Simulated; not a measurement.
# TaN: a sublattice displacement scan

Aim: for TaN, map the energy as every N atom is pushed off its site.

Program: an electronic-structure code. Level of theory: DFT PBEsol, scalar-relativistic, plane waves, PAW. These are calculated values, not measurements.

1 further run of the same task is left out (set aside as unsound or not needed). Runs told in other sessions of the task aren't counted.

## (1) The structure to begin with

It takes space group P6/mmm (No. 191, hexagonal). Conventional cell: a = 5.205 Å, b = 5.205 Å, c = 2.904 Å, α = 90.00°, β = 90.00°, γ = 120.00°. Ta (site symmetry 6/mmm) is surrounded by 6 N at 2.60 Å and 2 Ta at 2.90 Å. Ta (site symmetry -6m2) is surrounded by 6 N at 2.09 Å. Around N (site symmetry mmm) lie 6 Ta at 2.09 to 2.60 Å.

Coordinates:

```cif
data_structure
_symmetry_space_group_name_H-M 'P6/mmm'
_symmetry_Int_Tables_number 191
_cell_length_a 5.2051
_cell_length_b 5.2051
_cell_length_c 2.9036
_cell_angle_alpha 90.000
_cell_angle_beta 90.000
_cell_angle_gamma 120.000
_cell_volume 68.13
loop_
_atom_site_label
_atom_site_type_symbol
_atom_site_symmetry_multiplicity
_atom_site_Wyckoff_symbol
_atom_site_fract_x
_atom_site_fract_y
_atom_site_fract_z
_atom_site_occupancy
Ta1 Ta 1 a 0.00000 0.00000 0.00000 1
Ta2 Ta 2 d 0.33333 0.66667 0.50000 1
N1 N 3 f 0.50000 0.00000 0.00000 1
```

It is the result of an earlier relaxation at this level (volume 11.35 Å³/atom; gap on the mesh: none (metal)).

## (2) The reference cell

The reference gives a free energy of -30560.2592 eV, pressure -0.01 GPa, largest force 0.000 eV/Å and gap on the mesh none (metal). It was computed beforehand with the settings of the runs below.

## (3) Next: a sublattice displacement scan

Every N atom is moved by x along the Cartesian unit vector (0.000, -0.719, -0.695); the cell and all other atoms stay fixed. Forces below are components along that vector, summed over the moved atoms.

## (4) At x = -0.300 Å

File input.yaml:

```yaml
crystal:
  lattice:
    - [5.2050894145, 0.0, 0.0]
    - [-2.6025447072, 4.5077396619, 0.0]
    - [0.0, 0.0, 2.9035873904]
  atoms:
    - { symbol: Ta, position: [0.0, 0.0, 0.0] }
    - { symbol: Ta, position: [0.3333333333, 0.6666666667, 0.5] }
    - { symbol: Ta, position: [0.6666666667, 0.3333333333, 0.5] }
    - { symbol: "N", position: [0.5239307017, 0.0478614034, 0.071792105] }
    - { symbol: "N", position: [0.5239307017, 0.5478614034, 0.071792105] }
    - { symbol: "N", position: [0.0239307017, 0.5478614034, 0.071792105] }
basis:
  ecutwfc: 420
kpoints:
  mp_grid: { grid: [12, 12, 16] }
hamiltonian:
  xc: pbesol
scf:
  occupations: { method: gaussian, width: 0.15 }
output:
  forces: true
  stress: true
  eigenvalues: true
  write_density: true
  write_potential: true
  elf: true
  volumetric_format: npy
```

On the command line:

```bash
$ dft run input.yaml --threads 1 --pin off --max-ram 2560MiB --backend cpu --events-out ev --progress --plain --runs-dir out
```

Log:

```text
Warning: RAYON_NUM_THREADS=1 ignored (pool sized by the plan → 1); use --threads N
Engine: dft, aarch64-unknown-linux-gnu
Pseudopotentials: kind: paw
Pseudopotential: Ta, paw, valence charge 13, recommended cutoff 420 eV (normal), Ta.paw
Pseudopotential: N, paw, valence charge 5, recommended cutoff 420 eV (normal), N.paw
Functional definition: PBEsol
  exchange = pbesol_x
  correlation = pbesol_c
Crystal: 6 atoms, lattice volume = 68.127 Å³
Basis set: ecut = 420 eV, 1287 PW (Γ), exchange–correlation on 72×72×40 points (8 copies of the dense FFT grid, shifted against one another)
Bands: 33, of which v1, the nominal top of the filled ones, is band 27 counted from 1 (26 counted from 0)
Symmetry: 2 space group operations
Space group: Cm (ITA 8), of the structure as read, at distance tolerance 4.1e-5 Å
k-points: 632 of 2304 (time reversal used)
Non-local potential: Ta, projectors of the file, l = 0: 3, l = 1: 2, l = 2: 2, l = 3: 1
Non-local potential: N, projectors of the file, l = 0: 2, l = 1: 2, l = 2: 1
PAW form: soft (Blöchl's): semilocal exchange-correlation on the pseudo side does not see the compensation charge
PAW frozen core: Ta, regenerated for the run's functional, and the local potential with it (the file was generated under x = pbe(κ = 0.804, μ = 0.2195149727645171), c = pbe(β = 0.06672455060314922))
PAW frozen core: N, regenerated for the run's functional, and the local potential with it (the file was generated under x = pbe(κ = 0.804, μ = 0.2195149727645171), c = pbe(β = 0.06672455060314922))
PAW one-centre angular grid: Ta, 590 points (default); XC on 64 Gauss nodes
PAW one-centre angular grid: N, 110 points (default); XC on 64 Gauss nodes
Initial density: superposition of atomic densities (neutral atoms: chi_scale 0, normalization atom), corrected by the library's trained network
Initial wavefunctions: pseudopotential atomic-orbital guess
Functional: x = pbesol(κ = 0.804, μ = 0.12345679012345678), c = pbesol(β = 0.046)
SCF iter   1: F=—  HF=-30558.356253 eV  |F-HF|=—  |Δ(HF+E_count)|=         —  Δρ=1.29e-2  dr2=8.24e-2  ethr=1.77e-3  ⟨swp⟩=5.1  Hψ=84882  notcnv=0
preconditioner: auto → Kerker (q_TF=auto, 2.625 Å⁻¹)  [metal: Δε(μ)=0.001 eV  Ē_g=9.218 eV  σ=0.150 eV  W_gap=0.00  n_scr=26 (ndim 8)  ℏωp=24.6 eV  f_vac=0.000  D(μ)=1.04/eV (n_scr^D=6)]
SCF iter   2: F=—  HF=-30558.338932 eV  |F-HF|=—  |Δ(HF+E_count)|=   1.73e-2  Δρ=5.06e-3  dr2=1.10e-2  ethr=1.53e-4  ⟨swp⟩=2.3  Hψ=32194  notcnv=0  defer=2
SCF iter   3: F=—  HF=-30558.336949 eV  |F-HF|=—  |Δ(HF+E_count)|=   1.98e-3  Δρ=2.20e-3  dr2=2.48e-3  ethr=2.04e-5  ⟨swp⟩=2.2  Hψ=28605  notcnv=0  defer=2
SCF iter   4: F=—  HF=-30558.336386 eV  |F-HF|=—  |Δ(HF+E_count)|=   5.63e-4  Δρ=3.28e-4  dr2=6.93e-5  ethr=4.60e-6  ⟨swp⟩=2.6  Hψ=34153  notcnv=0  defer=2
SCF iter   5: F=—  HF=-30558.336372 eV  |F-HF|=—  |Δ(HF+E_count)|=   1.39e-5  Δρ=8.39e-5  dr2=8.07e-6  ethr=1.28e-7  ⟨swp⟩=2.8  Hψ=32426  notcnv=0  defer=2
SCF iter   6: F=—  HF=-30558.336371 eV  |F-HF|=—  |Δ(HF+E_count)|=   1.56e-6  Δρ=1.97e-5  dr2=2.98e-7  ethr=1.49e-8  ⟨swp⟩=2.2  Hψ=27758  notcnv=0  defer=2
SCF iter   7: F=-30558.336371 eV  HF=-30558.336371 eV  |F-HF|=2.18e-8  |Δ(HF+E_count)|=   5.41e-8  Δρ=4.66e-6  dr2=2.74e-8  ethr=1.85e-10  ⟨swp⟩=13.4  Hψ=147367  notcnv=0
SCF 1 converged in 7 iterations: F = -30558.336371 eV  dr2 = 2.74e-8
SCF converged after 7 iterations
Free energy (F): -30558.336371 eV
Harris-Foulkes:  -30558.336371 eV  (|F-HF|=2.18e-8)
Internal energy: -30558.324671 eV  (E = F + TS)
E sigma→0 (E₀):  -30558.330521 eV
Entropy (-TS):   -0.011700 eV (-1.950 meV/atom)
Fermi energy:    19.398984 eV
--- Per-component energies (eV) ---
  E_band       = -226.849968
  E_kinetic    = 1504.691081
  E_local      = -2140.497663  (includes V_loc(G=0)·N_el)
  E_nonlocal   = 192.712963
  E_hartree    = 733.949963
  E_xc         = -833.755523
  E_vxc        = -844.974073  (∫ρ·V_xc dr)
  E_paw        = -25187.921082  (= ΣΔE_a)
  E_vpaw       = -406.682180  (= ΣTr[D̂ρ^β])
  E_aug_tail   = 0.000816  (compensation charges beyond the density's cutoff)
  E_ewald      = -4828.230462
  E_core_change = 0.725236  (= ΣΔE_core)
  E_smearing   = -0.011700  (= −TS)
  E_closure    = -0.000000  (closes the sum)
  Σ components = -30558.336371   (vs F -30558.336371, Δ=0.00e0)
--- Forces (eV/Å), atoms counted from 1 ---
  atom   1  Ta    -0.00000000    -0.86042186     1.43228779
  atom   2  Ta     0.00000000     2.90783790     5.47332803
  atom   3  Ta     0.00000000     4.96119983     5.74258352
  atom   4  N     -0.00000000    -5.90183106    -5.00625403
  atom   5  N      3.01038075    -0.55341506    -3.82098606
  atom   6  N     -3.01038075    -0.55341506    -3.82098606
  max |Σ_I F_I| component: 4.53e-5 eV/Å
--- Stress (GPa, compression-positive) ---
       12.866184      -0.000000       0.000000
       -0.000000      12.445359      11.998295
        0.000000      11.998296      24.936238
  P = ⅓ Tr σ = 16.7493 GPa (167.493 kbar)
--- Band table (eV; the first three rows and the last of 632) ---
  k-point 0: bands = ["-49.6218", "-49.5615", "-49.4561", "-16.7207", "-16.6504", "-16.2666", "-16.2623", "-16.0782", "-15.9800", "-15.9356", "-15.9073", "-15.2078", "1.0853", "4.0966", "4.2738", "9.3273", "11.9692", "11.9885", "13.1015", "13.2117", "13.3205", "15.5146", "15.6205", "15.8897", "16.0864", "18.0932", "18.5976", "19.3553", "20.1841", "20.3887", "20.7279", "21.3030", "21.3252"]
  k-point 1: bands = ["-49.6199", "-49.5596", "-49.4546", "-16.7160", "-16.6440", "-16.2656", "-16.2563", "-16.1049", "-15.9791", "-15.9432", "-15.9418", "-15.2343", "1.1750", "4.0677", "4.2302", "9.4601", "11.9682", "11.9914", "13.0409", "13.2401", "13.2503", "15.4652", "15.5193", "16.0196", "16.0270", "18.1819", "18.5483", "19.3746", "20.0334", "20.3039", "20.8639", "21.3861", "21.4149"]
  k-point 2: bands = ["-49.6144", "-49.5543", "-49.4506", "-16.7037", "-16.6257", "-16.2835", "-16.2389", "-16.1682", "-16.0408", "-15.9770", "-15.9519", "-15.3091", "1.4337", "3.9813", "4.1063", "9.8509", "11.9501", "11.9889", "12.9209", "13.0903", "13.2291", "15.1411", "15.3708", "16.0420", "16.3191", "18.4198", "18.5729", "19.4545", "19.7371", "19.9710", "21.0237", "21.4724", "21.5301"]
  k-point 631: bands = ["-49.5606", "-49.5225", "-49.4185", "-17.0222", "-16.8937", "-16.5555", "-16.2976", "-16.1933", "-16.0379", "-16.0150", "-15.9629", "-15.8447", "2.8543", "3.6222", "3.8916", "10.9042", "11.5305", "11.8103", "12.2843", "12.5816", "13.0546", "14.2287", "15.0102", "15.6654", "16.8453", "17.2009", "18.0683", "20.9634", "21.2752", "21.9349", "22.2385", "22.7928", "23.2934"]
```

It took 2.3 min on 1 thread of Arm Neoverse V2, shared host; peak memory 1.1 GiB.

Axes a, b and c in the maps are those of this run's conventional cell (a, b, c = 9.015, 5.205, 2.904 Å).

Density in a lattice plane of the grid's cell (edges 9.02 and 2.90 Å, at 0.000 of the third edge), which holds Ta and N.

Values in e/Å³, 6 rows by 12 columns:
```
4.07 1.05 0.20 0.34 0.81 2.07 3.26 0.61 0.79 0.33 0.17 1.08
0.89 0.31 0.18 1.07 4.13 1.57 0.97 1.20 4.13 1.04 0.19 0.32
0.34 0.24 0.18 2.14 3.33 2.06 0.29 2.09 3.33 2.16 0.21 0.24
0.88 0.32 0.17 1.15 4.14 1.13 0.31 1.05 4.13 1.09 0.19 0.33
4.12 1.07 0.18 0.28 0.80 0.84 1.11 0.38 0.79 0.28 0.17 1.07
3.06 2.03 0.21 0.26 0.32 1.96 3.46 0.50 0.31 0.26 0.16 2.05
```
Columns run along the first of these edges and rows up along the second, over one cell in 12 and 6 even steps from the bottom left corner. Atoms in the plane (fractional): Ta at (0.00, 0.00), Ta at (0.67, 0.50), Ta at (0.33, 0.50), N at (0.48, 0.93).

ELF in the same plane.

Ten even steps from '0' (0.00) to '9' (0.83):
```
784111123496694231112158
442221488747854887314433
456532850561217506825764
433321598842414888425533
785111123269972232112158
067111112694596222111176
```
Columns run along the first of these edges and rows up along the second, over one cell in 24 and 6 even steps from the bottom left corner. Atoms in the plane (fractional): Ta at (0.00, 0.00), Ta at (0.67, 0.50), Ta at (0.33, 0.50), N at (0.48, 0.93).

Both are smooth fields of the valence electrons: close to the nuclei they are not physical.

The highest ELF values outside the cores: 0.84 in the shell around N, 0.6 Å from N; 0.62 between the atoms, 1.8 Å from Ta.

## (5) Point x = 0.225 Å

File input.yaml:

```yaml
crystal:
  lattice:
    - [5.2050894145, 0.0, 0.0]
    - [-2.6025447072, 4.5077396619, 0.0]
    - [0.0, 0.0, 2.9035873904]
  atoms:
    - { symbol: Ta, position: [0.0, 0.0, 0.0] }
    - { symbol: Ta, position: [0.3333333333, 0.6666666667, 0.5] }
    - { symbol: Ta, position: [0.6666666667, 0.3333333333, 0.5] }
    - { symbol: "N", position: [0.4820519737, -0.0358960525, -0.0538440788] }
    - { symbol: "N", position: [0.4820519737, 0.4641039475, -0.0538440788] }
    - { symbol: "N", position: [-0.0179480263, 0.4641039475, -0.0538440788] }
basis:
  ecutwfc: 420
kpoints:
  mp_grid: { grid: [12, 12, 16] }
hamiltonian:
  xc: pbesol
scf:
  occupations: { method: gaussian, width: 0.15 }
output:
  forces: true
  stress: true
  eigenvalues: true
```

On the command line:

```bash
$ dft run input.yaml --threads 1 --pin off --max-ram 2560MiB --backend cpu --events-out ev --progress --plain --runs-dir out
```

Log:

```text
Warning: RAYON_NUM_THREADS=1 ignored (pool sized by the plan → 1); use --threads N
[... 7 set-up lines as earlier in the session ...]
Crystal: 6 atoms, lattice volume = 68.127 Å³
Basis set: ecut = 420 eV, 1287 PW (Γ), exchange–correlation on 72×72×40 points (8 copies of the dense FFT grid, shifted against one another)
Bands: 33, of which v1, the nominal top of the filled ones, is band 27 counted from 1 (26 counted from 0)
[... 2 set-up lines as earlier in the session ...]
k-points: 632 of 2304 (time reversal used)
[... 10 set-up lines as earlier in the session ...]
SCF iter   1: F=—  HF=-30559.236262 eV  |F-HF|=—  |Δ(HF+E_count)|=         —  Δρ=1.19e-2  dr2=8.21e-2  ethr=1.77e-3  ⟨swp⟩=5.0  Hψ=84520  notcnv=0
preconditioner: auto → Kerker (q_TF=auto, 2.625 Å⁻¹)  [metal: Δε(μ)=0.006 eV  Ē_g=9.226 eV  σ=0.150 eV  W_gap=0.02  n_scr=26 (ndim 8)  ℏωp=24.6 eV  f_vac=0.000  D(μ)=0.86/eV (n_scr^D=6)]
SCF iter   2: F=—  HF=-30559.220598 eV  |F-HF|=—  |Δ(HF+E_count)|=   1.57e-2  Δρ=4.52e-3  dr2=9.23e-3  ethr=1.52e-4  ⟨swp⟩=2.5  Hψ=33968  notcnv=0  defer=1
SCF iter   3: F=—  HF=-30559.218995 eV  |F-HF|=—  |Δ(HF+E_count)|=   1.60e-3  Δρ=2.04e-3  dr2=2.19e-3  ethr=1.71e-5  ⟨swp⟩=1.9  Hψ=25559  notcnv=0  defer=1
SCF iter   4: F=—  HF=-30559.218501 eV  |F-HF|=—  |Δ(HF+E_count)|=   4.95e-4  Δρ=2.96e-4  dr2=4.38e-5  ethr=4.06e-6  ⟨swp⟩=2.8  Hψ=35988  notcnv=0  defer=1
SCF iter   5: F=—  HF=-30559.218551 eV  |F-HF|=—  |Δ(HF+E_count)|=   4.98e-5  Δρ=4.68e-5  dr2=1.32e-6  ethr=8.10e-8  ⟨swp⟩=2.4  Hψ=30881  notcnv=0  defer=1
SCF iter   6: F=—  HF=-30559.218550 eV  |F-HF|=—  |Δ(HF+E_count)|=   2.22e-7  Δρ=1.23e-5  dr2=1.64e-7  ethr=1.85e-10  ⟨swp⟩=9.6  Hψ=101022  notcnv=0
SCF iter   7: F=-30559.218550 eV  HF=-30559.218550 eV  |F-HF|=6.01e-9  |Δ(HF+E_count)|=   2.78e-8  Δρ=2.86e-6  dr2=8.65e-9  ethr=1.85e-10  ⟨swp⟩=4.0  Hψ=67128  notcnv=0
SCF 1 converged in 7 iterations: F = -30559.218550 eV  dr2 = 8.65e-9
SCF converged after 7 iterations
Free energy (F): -30559.218550 eV
Harris-Foulkes:  -30559.218550 eV  (|F-HF|=6.01e-9)
Internal energy: -30559.209103 eV  (E = F + TS)
E sigma→0 (E₀):  -30559.213827 eV
Entropy (-TS):   -0.009447 eV (-1.575 meV/atom)
Fermi energy:    19.390861 eV
--- Per-component energies (eV) ---
  E_band       = -226.608294
  E_kinetic    = 1501.293122
  E_local      = -2115.334500  (includes V_loc(G=0)·N_el)
  E_nonlocal   = 190.930385
  E_hartree    = 723.221479
  E_xc         = -833.179284
  E_vxc        = -844.259135  (∫ρ·V_xc dr)
  E_paw        = -25187.040305  (= ΣΔE_a)
  E_vpaw       = -405.680886  (= ΣTr[D̂ρ^β])
  E_aug_tail   = 0.000785  (compensation charges beyond the density's cutoff)
  E_ewald      = -4839.826021
  E_core_change = 0.725236  (= ΣΔE_core)
  E_smearing   = -0.009447  (= −TS)
  E_closure    = 0.000000  (closes the sum)
  Σ components = -30559.218550   (vs F -30559.218550, Δ=0.00e0)
--- Forces (eV/Å), atoms counted from 1 ---
  atom   1  Ta     0.00000000     0.72597566    -1.09967154
  atom   2  Ta    -0.00000000    -3.39257359    -3.93423818
  atom   3  Ta    -0.00000000    -2.33569469    -3.85773878
  atom   4  N      0.00000000     4.10922081     3.28055682
  atom   5  N     -2.09963062     0.44653812     2.80554811
  atom   6  N      2.09963062     0.44653812     2.80554811
  max |Σ_I F_I| component: 4.54e-6 eV/Å
--- Stress (GPa, compression-positive) ---
        6.919258      -0.000000       0.000000
       -0.000000       6.590639       6.687462
        0.000000       6.687463      14.434687
  P = ⅓ Tr σ = 9.3149 GPa (93.149 kbar)
--- Band table (eV; the first three rows and the last of 632) ---
  k-point 0: bands = ["-49.6888", "-49.6374", "-49.4490", "-16.6991", "-16.6713", "-16.2858", "-16.2826", "-16.0766", "-15.9913", "-15.9707", "-15.9308", "-15.2084", "1.0476", "4.1515", "4.2612", "9.2348", "12.0727", "12.0906", "13.2282", "13.2860", "13.3424", "15.8664", "15.8727", "15.9848", "16.2791", "17.9734", "18.3054", "18.9325", "20.2918", "20.4157", "20.5658", "21.3323", "21.3373"]
  k-point 1: bands = ["-49.6869", "-49.6356", "-49.4476", "-16.6933", "-16.6651", "-16.2819", "-16.2763", "-16.1109", "-15.9905", "-15.9732", "-15.9659", "-15.2349", "1.1377", "4.1175", "4.2182", "9.3727", "12.0765", "12.0905", "13.1547", "13.2311", "13.3756", "15.6977", "15.7840", "16.0779", "16.2545", "18.0543", "18.3022", "18.9695", "20.1590", "20.3800", "20.7438", "21.4256", "21.4446"]
  k-point 2: bands = ["-49.6815", "-49.6303", "-49.4434", "-16.6771", "-16.6471", "-16.2843", "-16.2583", "-16.1981", "-16.0654", "-15.9887", "-15.9747", "-15.3096", "1.3976", "4.0181", "4.0960", "9.7766", "12.0752", "12.0754", "13.0220", "13.1024", "13.3392", "15.3280", "15.4663", "16.2952", "16.3326", "18.2954", "18.4531", "19.1039", "19.8675", "20.0489", "20.9006", "21.5969", "21.6267"]
  k-point 631: bands = ["-49.6258", "-49.6019", "-49.4109", "-16.9886", "-16.8974", "-16.5680", "-16.3484", "-16.2227", "-16.0245", "-16.0117", "-16.0042", "-15.8472", "2.9201", "3.6102", "3.7894", "10.9622", "11.6343", "11.8783", "12.2575", "12.6513", "13.0011", "14.0913", "15.2133", "15.7473", "16.6857", "17.1840", "18.0144", "21.1978", "21.3203", "21.8776", "22.1856", "22.7846", "23.2183"]
```

Run time: 1.8 min. Hardware: 1 thread of Arm Neoverse V2, shared host; peak memory 1.2 GiB.

(Continued in part 2 of 2.)
